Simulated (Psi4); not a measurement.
# C6H5Cl (SMILES Clc1ccccc1): PBE0/6-31G(d) (spherical functions), part 2 of 2

Psi4 1.11.

**3. The distorted shape: energy and gradient at PBE0/6-31G(d) (spherical functions)**

Input file calc.dat:

```
memory 1.6 GB

molecule {
  0 1
  Cl    -0.144137    -4.409800    -0.412960
  C     -0.042960    -1.313390    -0.123020
  C     -0.877820    -0.687500     0.788890
  C     -0.827260     0.692310     0.912700
  C      0.046990     1.436410     0.134560
  C      0.875900     0.794540    -0.773430
  C      0.836210    -0.584610    -0.908040
  H     -1.556480    -1.277850     1.391320
  H     -1.478400     1.186200     1.624630
  H      0.082240     2.514530     0.235510
  H      1.561920     1.368690    -1.385360
  H      1.478800    -1.095680    -1.613660
  symmetry c1
}

set {
  basis 6-31G*
  puream true
  e_convergence 1e-09
  d_convergence 1e-08
  scf_type pk
  dft_radial_points 99
  dft_spherical_points 590
}

gradient("pbe0")
```

Started as:

```sh
$ psi4 calc.dat calc.out -n 1
```

calc.out:

```text
Psi4 1.11 release

gradient() will perform analytic gradient computation.

   => Loading Basis Set <=

    Name: 6-31G*
    Role: ORBITAL
    Keyword: BASIS

         ---------------------------------------------------------
                                   SCF
                              RKS Reference
                        1 Threads,   1525 MiB Core
         ---------------------------------------------------------

  ==> Geometry <==

    Molecular point group: c1
    Full point group: C1

    Geometry (in Angstrom), charge = 0, multiplicity = 1:

       Center              X                  Y                   Z               Mass
    ------------   -----------------  -----------------  -----------------  -----------------
         CL          -0.101114919047    -3.093505000572    -0.289697333195    34.968852682000
         C            0.000062080953     0.002904999428     0.000242666805    12.000000000000
         C           -0.834797919047     0.628794999428     0.912152666805    12.000000000000
         C           -0.784237919047     2.008604999428     1.035962666805    12.000000000000
         C            0.090012080953     2.752704999428     0.257822666805    12.000000000000
         C            0.918922080953     2.110834999428    -0.650167333195    12.000000000000
         C            0.879232080953     0.731684999428    -0.784777333195    12.000000000000
         H           -1.513457919047     0.038444999428     1.514582666805     1.007825032230
         H           -1.435377919047     2.502494999428     1.747892666805     1.007825032230
         H            0.125262080953     3.830824999428     0.358772666805     1.007825032230
         H            1.604942080953     2.684984999428    -1.262097333195     1.007825032230
         H            1.521822080953     0.220614999428    -1.490397333195     1.007825032230

  Running in c1 symmetry.

  Rotational constants: A =      0.19169  B =      0.02945  C =      0.02553 [cm^-1]
  Rotational constants: A =   5746.63444  B =    882.82209  C =    765.25968 [MHz]
  Nuclear repulsion =  278.026257517692102

  Charge       = 0
  Multiplicity = 1
  Electrons    = 58
  Nalpha       = 29
  Nbeta        = 29

  ==> Algorithm <==

  SCF Algorithm Type is PK.
  DIIS enabled.
  MOM disabled.
  Fractional occupation disabled.
  Guess Type is SAD.
  Energy threshold   = 1.00e-09
  Density threshold  = 1.00e-08
  Integral threshold = 1.00e-12

  ==> Primary Basis <==

  Basis Set: 6-31G*
    Blend: 6-31G*
    Number of shells: 54
    Number of basis functions: 112
    Number of Cartesian functions: 119
    Spherical Harmonics?: true
    Max angular momentum: 2

  ==> DFT Potential <==

   => LibXC <=

    Version 7.1.2

   => Composite Functional: PBE0 <=

    PBE0 Hyb-GGA Exchange-Correlation Functional

    Deriv               =              1
    GGA                 =           TRUE
    Meta                =          FALSE

    Exchange Hybrid     =           TRUE
    MP2 Hybrid          =          FALSE

   => Exchange Functionals <=

    0.7500   Perdew, Burke & Ernzerhof

   => Exact (HF) Exchange <=

    0.2500               HF

   => Correlation Functionals <=

    1.0000   Perdew, Burke & Ernzerhof

   => LibXC Density Thresholds  <==

    XC_HYB_GGA_XC_PBEH:  1.00E-15

   => Molecular Quadrature <=

    Radial Scheme          =       TREUTLER
    Pruning Scheme         =           NONE
    Nuclear Scheme         =       TREUTLER

    Blocking Scheme        =         OCTREE
    BS radius alpha        =              1
    Pruning alpha          =              1
    Radial Points          =             99
    Spherical Points       =            590
    Total Points           =         647662
    Total Blocks           =           4612
    Max Points             =            256
    Max Functions          =            106
    Weights Tolerance      =       1.00E-15

  ==> Integral Setup <==

  Using in-core PK algorithm.
   Calculation information:
      Number of atoms:                  12
      Number of AO shells:              54
      Number of primitives:            137
      Number of atomic orbitals:       119
      Number of basis functions:       112

      Integral cutoff                 1.00e-12
      Number of threads:                 1

  Performing in-core PK
  Using 40049912 doubles for integral storage.
  We computed 877782 shell quartets total.
  Whereas there are 1103355 unique shell quartets.

  ==> DiskJK: Disk-Based J/K Matrices <==

    J tasked:                  Yes
    K tasked:                  Yes
    wK tasked:                  No
    Memory [MiB]:             1029
    Schwarz Cutoff:          1E-12

  Cached 7.2% of DFT collocation blocks in 0.114 [GiB].

  Minimum eigenvalue in the overlap matrix is 6.0784014171E-04.
  Reciprocal condition number of the overlap matrix is 1.0753736823E-04.
    Using symmetric orthogonalization.

  ==> Pre-Iterations <==

  SCF Guess: Superposition of Atomic Densities via on-the-fly atomic UHF (no occupation information).

   -------------------------
    Irrep   Nso     Nmo
   -------------------------
     A        112     112
   -------------------------
    Total     112     112
   -------------------------

  ==> Iterations <==

                        Total Energy        Delta E     RMS |[F,P]|

   @RKS iter SAD:  -690.61923828490478   -6.90619e+02   0.00000e+00
   @RKS iter   1:  -690.99283179570125   -3.73594e-01   5.88260e-03 DIIS/ADIIS
   @RKS iter   2:  -690.59638961959911    3.96442e-01   9.08339e-03 DIIS/ADIIS
   @RKS iter   3:  -691.07277174629405   -4.76382e-01   4.16016e-03 DIIS/ADIIS
   @RKS iter   4:  -691.23485020561259   -1.62078e-01   1.25020e-03 DIIS/ADIIS
   @RKS iter   5:  -691.24780840453536   -1.29582e-02   3.66598e-04 DIIS/ADIIS
   @RKS iter   6:  -691.24829926560983   -4.90861e-04   2.74621e-04 DIIS/ADIIS
   @RKS iter   7:  -691.24906018045567   -7.60915e-04   7.50994e-05 DIIS
   @RKS iter   8:  -691.24910822237052   -4.80419e-05   1.84326e-05 DIIS
   @RKS iter   9:  -691.24911096418043   -2.74181e-06   2.02504e-06 DIIS
   @RKS iter  10:  -691.24911098977134   -2.55909e-08   6.00290e-07 DIIS
   @RKS iter  11:  -691.24911099261715   -2.84581e-09   1.26145e-07 DIIS
   @RKS iter  12:  -691.24911099274698   -1.29830e-10   3.20450e-08 DIIS
   @RKS iter  13:  -691.24911099275675   -9.77707e-12   4.73207e-09 DIIS
  Energy and wave function converged.

  ==> Post-Iterations <==

   Electrons on quadrature grid:
      Ntotal   =   58.0000006457 ; deviation = 6.457e-07

    Orbital Energies [Eh]
    ---------------------

    Doubly Occupied:

       1A   -101.653541     2A    -10.355491     3A    -10.290449
       4A    -10.290442     5A    -10.283503     6A    -10.283483
       7A    -10.276045     8A     -9.477862     9A     -7.213768
      10A     -7.203857    11A     -7.203782    12A     -0.935124
      13A     -0.821422    14A     -0.812621    15A     -0.748888
      16A     -0.670174    17A     -0.656351    18A     -0.573742
      19A     -0.512282    20A     -0.505006    21A     -0.481883
      22A     -0.439317    23A     -0.430913    24A     -0.402621
      25A     -0.311661    26A     -0.310139    27A     -0.291204
      28A     -0.273613    29A     -0.272585

    Virtual:

      30A     -0.181292    31A     -0.039261    32A     -0.038771
      33A      0.079750    34A      0.124986    35A      0.131094
      36A      0.144536    37A      0.166920    38A      0.169382
      39A      0.249260    40A      0.274324    41A      0.299076
      42A      0.299896    43A      0.400650    44A      0.434934
      45A      0.485526    46A      0.486083    47A      0.514558
      48A      0.514925    49A      0.520034    50A      0.549685
      51A      0.555368    52A      0.573492    53A      0.577466
      54A      0.587875    55A      0.593435    56A      0.598811
      57A      0.611844    58A      0.647944    59A      0.655148
      60A      0.688841    61A      0.733880    62A      0.762574
      63A      0.824266    64A      0.832528    65A      0.847309
      66A      0.853354    67A      0.895851    68A      0.913933
      69A      0.929131    70A      0.935170    71A      0.935859
      72A      0.947149    73A      0.947543    74A      0.987380
      75A      1.036341    76A      1.075474    77A      1.076234
      78A      1.131744    79A      1.153350    80A      1.208398
      81A      1.289413    82A      1.344712    83A      1.417469
      84A      1.436491    85A      1.444900    86A      1.467686
      87A      1.475317    88A      1.686723    89A      1.735957
      90A      1.759251    91A      1.840967    92A      1.921060
      93A      1.942608    94A      2.044137    95A      2.048008
      96A      2.114988    97A      2.115063    98A      2.127855
      99A      2.130242   100A      2.272810   101A      2.273432
     102A      2.294224   103A      2.470617   104A      2.518440
     105A      2.631403   106A      2.642343   107A      2.680520
     108A      2.702674   109A      2.715296   110A      2.718907
     111A      3.000531   112A      3.363121

    Final Occupation by Irrep:
              A
    DOCC [    29 ]
    NA   [    29 ]
    NB   [    29 ]

  @RKS Final Energy:  -691.24911099275675

   => Energetics <=

    Nuclear Repulsion Energy =            278.0262575176921018
    One-Electron Energy =               -1497.1414612152550490
    Two-Electron Energy =                 574.8871026968188289
    DFT Exchange-Correlation Energy =     -47.0210099920126368
    Empirical Dispersion Energy =           0.0000000000000000
    VV10 Nonlocal Energy =                  0.0000000000000000
    Total Energy =                       -691.2491109927567550

Computation Completed

Properties will be evaluated at   0.000000,   0.000000,   0.000000 [a0]

Properties computed using the SCF density matrix

 Multipole Moments:

 ------------------------------------------------------------------------------------
     Multipole            Electronic (a.u.)      Nuclear  (a.u.)        Total (a.u.)
 ------------------------------------------------------------------------------------

 L = 1.  Multiply by 2.5417464519 to convert [e a0] to [Debye]
 Dipole X            :         -0.2825786            0.3767957            0.0942171
 Dipole Y            :         -8.6458065           11.5291434            2.8833370
 Dipole Z            :         -0.8096398            1.0796283            0.2699885
 Magnitude           :                                                    2.8974821

 ------------------------------------------------------------------------------------

	total time  =         24 seconds =       0.40 minutes

         ------------------------------------------------------------
                                   SCF GRAD
         ------------------------------------------------------------

  ==> Geometry <==

    Molecular point group: c1
    Full point group: C1

    Geometry (in Angstrom), charge = 0, multiplicity = 1:

       Center              X                  Y                   Z               Mass
    ------------   -----------------  -----------------  -----------------  -----------------
         CL          -0.101114919047    -3.093505000572    -0.289697333195    34.968852682000
         C            0.000062080953     0.002904999428     0.000242666805    12.000000000000
         C           -0.834797919047     0.628794999428     0.912152666805    12.000000000000
         C           -0.784237919047     2.008604999428     1.035962666805    12.000000000000
         C            0.090012080953     2.752704999428     0.257822666805    12.000000000000
         C            0.918922080953     2.110834999428    -0.650167333195    12.000000000000
         C            0.879232080953     0.731684999428    -0.784777333195    12.000000000000
         H           -1.513457919047     0.038444999428     1.514582666805     1.007825032230
         H           -1.435377919047     2.502494999428     1.747892666805     1.007825032230
         H            0.125262080953     3.830824999428     0.358772666805     1.007825032230
         H            1.604942080953     2.684984999428    -1.262097333195     1.007825032230
         H            1.521822080953     0.220614999428    -1.490397333195     1.007825032230

  Nuclear repulsion =  278.026257517692102

  ==> Basis Set <==

  Basis Set: 6-31G*
    Blend: 6-31G*
    Number of shells: 54
    Number of basis functions: 112
    Number of Cartesian functions: 119
    Spherical Harmonics?: true
    Max angular momentum: 2

  ==> DirectJKGrad: Integral-Direct SCF Gradients <==

    Gradient:                    1
    J tasked:                  Yes
    K tasked:                  Yes
    wK tasked:                  No
    Integrals threads:           1
    Schwarz Cutoff:          1E-12

  ==> DFT Potential <==

   => LibXC <=

    Version 7.1.2

   => Composite Functional: PBE0 <=

    PBE0 Hyb-GGA Exchange-Correlation Functional

    Deriv               =              1
    GGA                 =           TRUE
    Meta                =          FALSE

    Exchange Hybrid     =           TRUE
    MP2 Hybrid          =          FALSE

   => Exchange Functionals <=

    0.7500   Perdew, Burke & Ernzerhof

   => Exact (HF) Exchange <=

    0.2500               HF

   => Correlation Functionals <=

    1.0000   Perdew, Burke & Ernzerhof

   => LibXC Density Thresholds  <==

    XC_HYB_GGA_XC_PBEH:  1.00E-15

   => Molecular Quadrature <=

    Radial Scheme          =       TREUTLER
    Pruning Scheme         =           NONE
    Nuclear Scheme         =       TREUTLER

    Blocking Scheme        =         OCTREE
    BS radius alpha        =              1
    Pruning alpha          =              1
    Radial Points          =             99
    Spherical Points       =            590
    Total Points           =         647662
    Total Blocks           =           4612
    Max Points             =            256
    Max Functions          =            106
    Weights Tolerance      =       1.00E-15

  -Total Gradient:
     Atom            X                  Y                   Z
    ------   -----------------  -----------------  -----------------
       1       -0.001286199034    -0.039369535840    -0.003686196305
       2       -0.001138568469    -0.034761310533    -0.003258952861
       3        0.005550629827     0.047371261694     0.000449710369
       4       -0.004142605448    -0.010542574828     0.002797560951
       5       -0.000005159417    -0.000014896748     0.000008327597
       6        0.003479440534    -0.010084284518    -0.004739915219
       7       -0.002465786863     0.046894862744     0.008381079957
       8        0.002816348971    -0.000447193777    -0.002867935123
       9        0.002125915046     0.001864086380    -0.001885342986
      10       -0.000056511400    -0.001732271324    -0.000164691202
      11       -0.002018340616     0.001611369143     0.002214010646
      12       -0.002859173202    -0.000789822040     0.002752315521

	total time  =          7 seconds =       0.12 minutes

    Psi4 run time: 0:00:31.59
```

It took 32 s on 1 thread of Intel Xeon 6975P-C (Granite Rapids), shared host; peak memory 0.68 GiB.

**4. Results**

The summary covers parts 1 to 2.

At PBE0/6-31G* (spherical functions):

```
                                                          quantity          value
                                         first shape: total energy  -691.39611 Eh
                                        first shape: dipole moment         1.84 D
                                          first shape: HOMO energy       -6.96 eV
                                          first shape: LUMO energy       -0.14 eV
                                        first shape: HOMO–LUMO gap        6.82 eV
                                     distorted shape: total energy  -691.24911 Eh
                                    distorted shape: dipole moment         7.36 D
                                      distorted shape: HOMO energy       -7.42 eV
                                      distorted shape: LUMO energy       -4.93 eV
                                    distorted shape: HOMO–LUMO gap        2.48 eV
                         distorted shape: largest force on an atom     2.453 eV/Å
energy change with the Cl1–C2 bond stretched from 1.729 to 3.112 Å       4.000 eV
```

One bond (distorted shape) is far stretched, which a spin-restricted single reference describes badly; a broken-symmetry solution may lie lower. With the Cl1–C2 bond stretched from 1.729 to 3.112 Å the energy rises by 4.00 eV (92 kcal/mol). The first shape isn't relaxed at this level, so the change isn't measured from a minimum. A restricted reference can't describe the breaking bond well at this length. Experiment gives 1.69 D for the dipole moment (NIST CCCBDB), so the computed value is 0.15 D (9 %) too high.
